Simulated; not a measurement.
# InSe: response to strain

InSe is deformed so: zz strain of +3 %. What stress and forces result, by LAPW, PAW and all-electron datasets made for the crystal?

Method: DFT PBE, scalar-relativistic.

### 1 The starting structure

The structure is monoclinic, space group C2/m (No. 12). Conventional cell: a = 11.736 Å, b = 4.110 Å, c = 4.610 Å, α = 90.00°, β = 110.30°, γ = 90.00°. Around In (site symmetry m) lie 3 Se at 2.58 to 2.78 Å and 1 In at 2.74 Å. Around Se (site symmetry m) lie 3 In at 2.58 to 2.78 Å.

Structure file:

```xyz
4
Lattice="5.8679 -2.0550 0.0000 5.8679 2.0550 0.0000 -1.5994 0.0000 4.3237" Properties=species:S:1:pos:R:3 pbc="T T T"
In   10.3665    0.0000    0.0216
In   -0.2301    0.0000    4.3020
Se    6.7188    0.0000    2.7758
Se    3.4176    0.0000    1.5479
```

Atoms are numbered in the order of the input: In1, In2, Se3, Se4.

### 2 After the deformation

Space group C2/m before, C2/m after.

### 3 Full-potential LAPW

input.yaml

```yaml
crystal:
  lattice:
    - [5.8679026766, -2.055, 0.0]
    - [5.8679026766, 2.055, 0.0]
    - [-1.5994156962, 0.0, 4.4533660986]
  atoms:
    - { symbol: In, position: [0.884, 0.884, 0.005] }
    - { symbol: In, position: [0.116, 0.116, 0.995] }
    - { symbol: Se, position: [0.66, 0.66, 0.642] }
    - { symbol: Se, position: [0.34, 0.34, 0.358] }
kpoints:
  mp_grid: { grid: [7, 7, 6] }
  band_path:
    path:
      - [0.0, 0.0, 0.0]
      - [-0.2846167901, 0.2846167901, 0.0]
      - [-0.7153832099, -0.2846167901, 0.0]
      - [-0.5, -0.5, 0.0]
      - [0.0, 0.0, 0.0]
      - [-0.5, -0.5, 0.5]
      - [-0.7444030698, -0.2555969302, 0.5]
      - [-0.2555969302, 0.2555969302, 0.5]
      - [0.0, 0.0, 0.5]
    npoints: 5
scf:
  occupations: { method: fermi_dirac, width: 0.02 }
hamiltonian:
  xc: pbe
  pseudopotentials: { kind: all_electron, lapw: { basis_error: 0.0005 } }
output:
  forces: true
  stress: true
  eigenvalues: true
```

On the command line:

```
> dft run input.yaml --threads 1 --pin off --max-ram 4096MiB --backend cpu --events-out ev --progress --plain --runs-dir out
```

Output, cut to the lines that bear on the results:

```text
LAPW: plane waves up to 8.904 Å⁻¹, error target 5.0e-4 eV per atom; small_component_spin mean_spin; Se in spheres of 1.257 Å, 24 of its electrons in bands, Dirac shells []; In in spheres of 1.352 Å, 21 of its electrons in bands, Dirac shells []
[...]
Pseudopotentials: kind: all_electron
Pseudopotential: In, LAPW, valence charge 21, Koelling and Harmon's equation, gaussian nucleus
Pseudopotential: Se, LAPW, valence charge 24, Koelling and Harmon's equation, gaussian nucleus
Functional definition: PBE
[...]
Crystal: 4 atoms, lattice volume = 107.402 Å³
Basis set: ecut = 302.058621784206 eV, 1269 PW (Γ), FFT grids on a1−a2, a2, a3, exchange–correlation at level 2
Bands: 54, of which v1, the nominal top of the filled ones, is band 45 counted from 1 (44 counted from 0)
Symmetry: 4 space group operations
Space group: C2/m (ITA 12), of the structure as read, at distance tolerance 4.8e-5 Å
k-points: 88 of 294
[...]
SCF iter   1: F=—  HF=-452345.563774 eV  |F-HF|=—  |Δ(HF+E_count)|=         —  Δρ=2.72e-2  dr2=1.62e0  ethr=1.80e-3  ⟨swp⟩=2.0  Hψ=29975  notcnv=0
[...]
the basis was enlarged: its passes take 766.4 KiB over the memory plan, 1 of 1 planned eigensolver slots
[...]
SCF iter   9: F=-452345.066207 eV  HF=-452345.066207 eV  |F-HF|=1.09e-8  |Δ(HF+E_count)|=   3.84e-7  Δρ=5.37e-6  dr2=4.23e-8  ethr=3.89e-10  ⟨swp⟩=3.0  Hψ=14404  notcnv=0
[...]
NSCF: frozen V_eff on 41 k-points
SCF converged after 9 iterations
Free energy (F): -452345.066207 eV
[...]
E sigma→0 (E₀):  -452345.066207 eV
Fermi energy:    10.399786 eV
[...]
--- Forces (eV/Å), atoms counted from 1 ---
  atom   1  In    -0.39718680    -0.00000000     0.54137620
  atom   2  In     0.39718680     0.00000000    -0.54137620
  atom   3  Se    -0.63863087    -0.00000000     0.16847144
  atom   4  Se     0.63863087     0.00000000    -0.16847144
[...]
--- Stress (GPa, compression-positive) ---
        3.832485      -0.000000       1.670950
       -0.000000       0.221748       0.000000
        1.670950       0.000000       0.016330
  P = ⅓ Tr σ = 1.3569 GPa (13.569 kbar)
--- Band table (eV; the first three rows and the last of 88) ---
[...]
```

It took 2.3 min on 1 thread of Arm Neoverse V2, shared host; peak memory 1.1 GiB.

This run gives: pressure 1.36 GPa; gap 0.93 eV, indirect from Γ–M2 to Y2–Γ; largest force 0.671 eV/Å.

### 4 Frozen-core PAW

input.yaml

```yaml
crystal:
  lattice:
    - [5.8679026766, -2.055, 0.0]
    - [5.8679026766, 2.055, 0.0]
    - [-1.5994156962, 0.0, 4.4533660986]
  atoms:
    - { symbol: In, position: [0.884, 0.884, 0.005] }
    - { symbol: In, position: [0.116, 0.116, 0.995] }
    - { symbol: Se, position: [0.66, 0.66, 0.642] }
    - { symbol: Se, position: [0.34, 0.34, 0.358] }
kpoints:
  mp_grid: { grid: [7, 7, 6] }
scf:
  occupations: { method: fermi_dirac, width: 0.02 }
hamiltonian:
  xc: pbe
  pseudopotentials: { kind: paw }
output:
  forces: true
  stress: true
  eigenvalues: true
  efg: { contact_densities: true }
```

On the command line:

```
> dft run input.yaml --threads 1 --pin off --max-ram 4096MiB --backend cpu --events-out ev --progress --plain --runs-dir out
```

Output, cut to the lines that bear on the results:

```text
In: output.efg is read without spin–orbit coupling, which moves field gradients at and beside such atoms by some per cent and up to a factor of two; PAW files take it under magnetization.noncollinear and magnetization.spin_orbit
[...]
Pseudopotentials: kind: paw
Pseudopotential: In, paw, valence charge 13, recommended cutoff 420 eV (normal)
Pseudopotential: Se, paw, valence charge 16, recommended cutoff 420 eV (normal)
[... 1 set-up line as earlier in the session ...]
[...]
Crystal: 4 atoms, lattice volume = 107.402 Å³
Basis set: ecut = 420 eV, 2095 PW (Γ), exchange–correlation on 90×90×64 points (8 copies of the dense FFT grid, shifted against one another)
Bands: 35, of which v1, the nominal top of the filled ones, is band 29 counted from 1 (28 counted from 0)
[... 2 set-up lines as earlier in the session ...]
k-points: 88 of 294
[...]
--- Stress (GPa, compression-positive) ---
        3.826130      -0.000000       1.671129
       -0.000000       0.215901       0.000000
        1.671128       0.000000       0.010416
  P = ⅓ Tr σ = 1.3508 GPa (13.508 kbar)
--- PAW observables at the nuclei: V_zz in 10²¹ V/m², potentials from the cell's mean, atoms counted from 1 ---
  atom   1  In V_zz =   -18.006072   η = 0.1019   by run symmetry: allowed
            electrostatic potential = -7937.079516 V   contact ρ = 1133028.922629 e/Å³
  atom   2  In V_zz =   -18.006072   η = 0.1019   by run symmetry: allowed
            electrostatic potential = -7937.079516 V   contact ρ = 1133028.922629 e/Å³
  atom   3  Se V_zz =    +7.636902   η = 0.0522   by run symmetry: allowed
            electrostatic potential = -4711.223061 V   contact ρ = 262887.619782 e/Å³
  atom   4  Se V_zz =    +7.636902   η = 0.0522   by run symmetry: allowed
            electrostatic potential = -4711.223061 V   contact ρ = 262887.619782 e/Å³
--- Band table (eV; the first three rows and the last of 88) ---
[...]
```

Run time: 17 s. Hardware: 1 thread of Arm Neoverse V2, shared host; peak memory 0.57 GiB.

This run gives: pressure 1.35 GPa; gap on the k mesh 0.96 eV; largest force 0.672 eV/Å; Vzz In1 -18.01 (η = 0.10), Se3 7.64 (η = 0.05) (10²¹ V/m²).

### 5 All-electron PAW on datasets made for the crystal

Changes to input.yaml since step 4:

```diff
@@ -16,3 +16,3 @@
   xc: pbe
-  pseudopotentials: { kind: paw }
+  pseudopotentials: { kind: all_electron, datasets: crystal }
 output:
```

On the command line:

```
> dft run input.yaml --threads 1 --pin off --max-ram 4096MiB --backend cpu --events-out ev --progress --plain --runs-dir out
```

Output:

```text
hamiltonian.pseudopotentials.datasets: crystal makes datasets for this crystal and solves the spheres of its atoms anew in each pass: cutoff 240.0 eV, the density's 960.0 eV; for an error of 0.50 meV an atom under PBE, 2.0 meV for the cell; an energy difference from a run of another recipe may be off by several times the error for the cell, under r2SCAN by more, where some 0.1 meV an atom stays at smaller errors; Se in spheres of 1.238 Å, 6 of its electrons in bands, 10 on its site; In in spheres of 1.365 Å, 13 of its electrons in bands, 8 on its site; only band paths and densities of states list, in semicore columns, the levels of the semicore shells that are solved separately: 3d of Se, 4s of In, 4p of In
In: output.efg is read without spin–orbit coupling, which moves field gradients at and beside such atoms by some per cent and up to a factor of two; PAW files take it under magnetization.noncollinear and magnetization.spin_orbit
Engine: dft
[... 1 set-up line as earlier in the session ...]
Pseudopotential: In, paw, valence charge 21, recommended cutoff 240 eV (normal), Koelling and Harmon's equation, gaussian nucleus
Pseudopotential: Se, paw, valence charge 16, recommended cutoff 240 eV (normal), Koelling and Harmon's equation, gaussian nucleus
[... 1 set-up line as earlier in the session ...]
  parameter kappa = 0.804
  parameter beta = 0.06672455060314922
  exchange = pbe_x(kappa = kappa, mu = beta*pi^2/3)
  correlation = pbe_c(beta = beta)
Crystal: 4 atoms, lattice volume = 107.402 Å³
Basis set: ecut = 240 eV, 885 PW (Γ), exchange–correlation on 64×64×48 points (8 copies of the dense FFT grid, shifted against one another)
Bands: 23, of which v1, the nominal top of the filled ones, is band 19 counted from 1 (18 counted from 0)
[... 2 set-up lines as earlier in the session ...]
k-points: 88 of 294
Non-local potential: In, projectors of the file, l = 0: 1, l = 1: 1, l = 2: 2
Non-local potential: Se, projectors of the file, l = 0: 1, l = 1: 1
PAW form: soft (Blöchl's): semilocal exchange-correlation on the pseudo side does not see the compensation charge
PAW one-centre angular grid: In, 590 points (default); XC on its mesh's 1865 points in the sphere
PAW one-centre angular grid: Se, 110 points (default); XC on its mesh's 1869 points in the sphere
Initial density: superposition of atomic densities (neutral atoms: chi_scale 0, normalization atom)
Initial wavefunctions: pseudopotential atomic-orbital guess
Functional: x = pbe(κ = 0.804, μ = 0.2195149727645171), c = pbe(β = 0.06672455060314922)
iter 1 solved again at ethr=4.85e-3 eV; its pass at ethr=1.00e-1 eV (dr2=1.84e0 eV) is discarded
SCF iter   1: F=—  HF=-452345.520281 eV  |F-HF|=—  |Δ(HF+E_count)|=         —  Δρ=2.93e-2  dr2=1.79e0  ethr=4.85e-3  ⟨swp⟩=3.2  Hψ=9972  notcnv=0
preconditioner: auto → Resta (q_TF=auto, 2.294 Å⁻¹)  ε∞=4.0  [insulator: Δε(μ)=1.213 eV  Ē_g=12.691 eV  σ=0.020 eV  W_gap=1.00  n_scr=28 (ndim 8)  ℏωp=22.1 eV  f_vac=0.000  D(μ)=0.00/eV (n_scr^D=0)  ε∞_Penn≈4.0]
SCF iter   2: F=—  HF=-452345.102091 eV  |F-HF|=—  |Δ(HF+E_count)|=   4.18e-1  Δρ=1.43e-2  dr2=2.94e-1  ethr=4.71e-3  ⟨swp⟩=3.1  Hψ=4465  notcnv=0  defer=1
iter 3 solved again at ethr=5.88e-5 eV; its pass at ethr=7.74e-4 eV (dr2=2.23e-2 eV) is discarded
SCF iter   3: F=—  HF=-452345.060488 eV  |F-HF|=—  |Δ(HF+E_count)|=   4.16e-2  Δρ=4.84e-3  dr2=2.25e-2  ethr=5.88e-5  ⟨swp⟩=2.6  Hψ=9537  notcnv=0  defer=8
SCF iter   4: F=—  HF=-452345.063019 eV  |F-HF|=—  |Δ(HF+E_count)|=   2.53e-3  Δρ=1.24e-3  dr2=1.48e-3  ethr=5.88e-5  ⟨swp⟩=3.2  Hψ=5066  notcnv=0  defer=14
SCF iter   5: F=—  HF=-452345.066633 eV  |F-HF|=—  |Δ(HF+E_count)|=   3.61e-3  Δρ=4.03e-4  dr2=1.77e-4  ethr=3.89e-6  ⟨swp⟩=3.1  Hψ=5201  notcnv=0  defer=4
SCF iter   6: F=—  HF=-452345.066791 eV  |F-HF|=—  |Δ(HF+E_count)|=   1.58e-4  Δρ=1.78e-4  dr2=3.96e-5  ethr=4.65e-7  ⟨swp⟩=3.0  Hψ=4820  notcnv=0  defer=1
SCF iter   7: F=—  HF=-452345.066833 eV  |F-HF|=—  |Δ(HF+E_count)|=   4.16e-5  Δρ=3.21e-5  dr2=1.56e-6  ethr=1.04e-7  ⟨swp⟩=3.0  Hψ=4440  notcnv=0  defer=1
SCF iter   8: F=—  HF=-452345.066835 eV  |F-HF|=—  |Δ(HF+E_count)|=   2.56e-6  Δρ=1.30e-5  dr2=2.16e-7  ethr=4.09e-9  ⟨swp⟩=3.0  Hψ=4374  notcnv=0  defer=1
SCF iter   9: F=-452345.066835 eV  HF=-452345.066835 eV  |F-HF|=1.22e-8  |Δ(HF+E_count)|=   1.54e-7  Δρ=4.32e-6  dr2=2.28e-8  ethr=5.68e-10  ⟨swp⟩=3.0  Hψ=5155  notcnv=0
SCF 1 converged in 9 iterations: F = -452345.066834 eV  dr2 = 2.28e-8
  Residual-converged pass: ⟨swp⟩=3.3  Hψ=4264  notcnv=0  max |occ|·‖R‖ = 6.6e-6 eV (tolerance 6.7e-6 eV)  dr2=2.31e-8  dr2_onsite=1.42e-8  max |Δocc| = 8.9e-16
SCF converged after 9 iterations
Free energy (F): -452345.066834 eV
Harris-Foulkes:  -452345.066834 eV  (|F-HF|=1.22e-8)
Internal energy: -452345.066834 eV  (E = F + TS)
E sigma→0 (E₀):  -452345.066834 eV
Past the cutoff: the bands carry plane waves up to 1.75 times it, of which those up to 1.5 times it add -0.000402 eV an atom, each by itself; the spheres take 0.000500 eV an atom off the energy for waves past 1.75 times it
By the cutoff:   a pressure is off by up to 0.008 GPa (1.2 times the spheres' own share and the shells' term, over an atom's volume, and 0.004 GPa: a bound that held against runs at twice the plane waves)
Past the cutoffs: a stress includes 0.0037 GPa for waves and charges beyond them, in addition to the slope of what the spheres take
In the spheres:  the bands' charges fall short by 2.2e-6 e at most (sound up to 1e-3), those of shells solved beside the bands by 4.1e-8 e (sound up to 5e-4)
Fermi energy:    10.399807 eV
--- Per-component energies (eV) ---
  The terms above E_closure are by the made datasets' own strengths, without shells solved beside the bands.
--- Forces (eV/Å), atoms counted from 1 ---
  atom   1  In    -0.39720633    -0.00000000     0.54137857
  atom   2  In     0.39720633     0.00000000    -0.54137857
  atom   3  Se    -0.63863771    -0.00000000     0.16832554
  atom   4  Se     0.63863771     0.00000000    -0.16832554
  max |Σ_I F_I| component: 1.11e-16 eV/Å
--- Stress (GPa, compression-positive) ---
        3.832470      -0.000000       1.670992
       -0.000000       0.220587       0.000000
        1.670992       0.000000       0.015264
  P = ⅓ Tr σ = 1.3561 GPa (13.561 kbar)
  It holds what live shells' own plane waves past their cutoff add
--- PAW observables at the nuclei: V_zz in 10²¹ V/m², potentials from the cell's mean, atoms counted from 1 ---
  atom   1  In V_zz =   -18.000571   η = 0.1019   by run symmetry: allowed
            electrostatic potential = -7936.979478 V   contact ρ = 1132970.034208 e/Å³
  atom   2  In V_zz =   -18.000571   η = 0.1019   by run symmetry: allowed
            electrostatic potential = -7936.979478 V   contact ρ = 1132970.034208 e/Å³
  atom   3  Se V_zz =    +7.693567   η = 0.0546   by run symmetry: allowed
            electrostatic potential = -4711.192614 V   contact ρ = 262958.070772 e/Å³
  atom   4  Se V_zz =    +7.693567   η = 0.0546   by run symmetry: allowed
            electrostatic potential = -4711.192614 V   contact ρ = 262958.070772 e/Å³
--- Band table (eV; the first three rows and the last of 88) ---
  k-point 0: bands = ["-4.7003", "-4.6970", "-4.4026", "-4.3721", "-4.3328", "-4.3291", "-4.3068", "-4.2173", "-4.2165", "-4.0633", "-3.3318", "-1.4882", "5.2445", "5.9658", "6.0934", "7.2496", "7.8723", "8.1659", "8.9552", "12.6553"]
  k-point 1: bands = ["-4.7052", "-4.6965", "-4.4032", "-4.3668", "-4.3331", "-4.3315", "-4.3080", "-4.2169", "-4.2126", "-4.0628", "-3.2116", "-1.6105", "4.7011", "5.6826", "6.3020", "7.7336", "7.9767", "8.8236", "8.9953", "12.2910"]
  k-point 2: bands = ["-4.7101", "-4.6990", "-4.4044", "-4.3583", "-4.3360", "-4.3321", "-4.3106", "-4.2162", "-4.2060", "-4.0611", "-2.8803", "-1.9462", "4.0218", "5.1607", "7.0204", "8.2564", "8.5556", "8.9967", "9.4509", "11.5700"]
  k-point 87: bands = ["-4.7661", "-4.5091", "-4.5067", "-4.4514", "-4.3800", "-4.3075", "-4.3037", "-4.2677", "-4.1462", "-4.0410", "-2.5810", "-1.9738", "3.7757", "4.7009", "7.0919", "7.5504", "8.7475", "8.8202", "9.6684", "11.8943"]
```

Run time: 20 s. Hardware: 1 thread of Arm Neoverse V2, shared host; peak memory 0.79 GiB.

Result: pressure 1.36 GPa; gap on the k mesh 0.97 eV; largest force 0.671 eV/Å; Vzz In1 -18.00 (η = 0.10), Se3 7.69 (η = 0.05) (10²¹ V/m²).

### 6 Stress and forces compared

Stress (GPa, compression positive):

| method | xx | yy | zz | yz | xz | xy |
| --- | --- | --- | --- | --- | --- | --- |
| LAPW | 3.83 | 0.22 | 0.02 | 0.00 | 1.67 | 0.00 |
| PAW | 3.83 | 0.22 | 0.01 | 0.00 | 1.67 | 0.00 |
| crystal datasets | 3.83 | 0.22 | 0.02 | 0.00 | 1.67 | 0.00 |

Forces (eV/Å):

| atom | LAPW x | LAPW y | LAPW z | PAW x | PAW y | PAW z | crystal datasets x | crystal datasets y | crystal datasets z |
| --- | --- | --- | --- | --- | --- | --- | --- | --- | --- |
| In1 | -0.397 | 0.000 | 0.541 | -0.398 | 0.000 | 0.542 | -0.397 | 0.000 | 0.541 |
| In2 | 0.397 | 0.000 | -0.541 | 0.398 | 0.000 | -0.542 | 0.397 | 0.000 | -0.541 |
| Se3 | -0.639 | 0.000 | 0.168 | -0.639 | 0.000 | 0.169 | -0.639 | 0.000 | 0.168 |
| Se4 | 0.639 | 0.000 | -0.168 | 0.639 | 0.000 | -0.169 | 0.639 | 0.000 | -0.168 |

```
          method  pressure (GPa)  gap on the k mesh (eV)  largest force (eV/Å)  Vzz In1 (10²¹ V/m²)  Vzz Se3 (10²¹ V/m²)  SCF cycles, all passes
            LAPW            1.36                    0.97                 0.671                    –                    –                       9
             PAW            1.35                    0.96                 0.672               -18.01                 7.64                       6
crystal datasets            1.36                    0.97                 0.671               -18.00                 7.69                       9
```

### 7 What came out

```
                                 quantity                                           value
                                 pressure  LAPW 1.36, PAW 1.35, crystal datasets 1.36 GPa
largest shear or deviatoric stress (LAPW)                                        2.48 GPa
```

In words: The largest part of the stress beyond the pressure is 2.48 GPa in size, in the xx component; the atoms are carried along and not relaxed. No run of the undeformed cell stands beside it, so the pressure holds what the given cell had before the change. PAW: stress within 0.01 GPa of LAPW, forces within 1 meV/Å. Crystal datasets: stress within 0.01 GPa of LAPW, forces within 1 meV/Å.
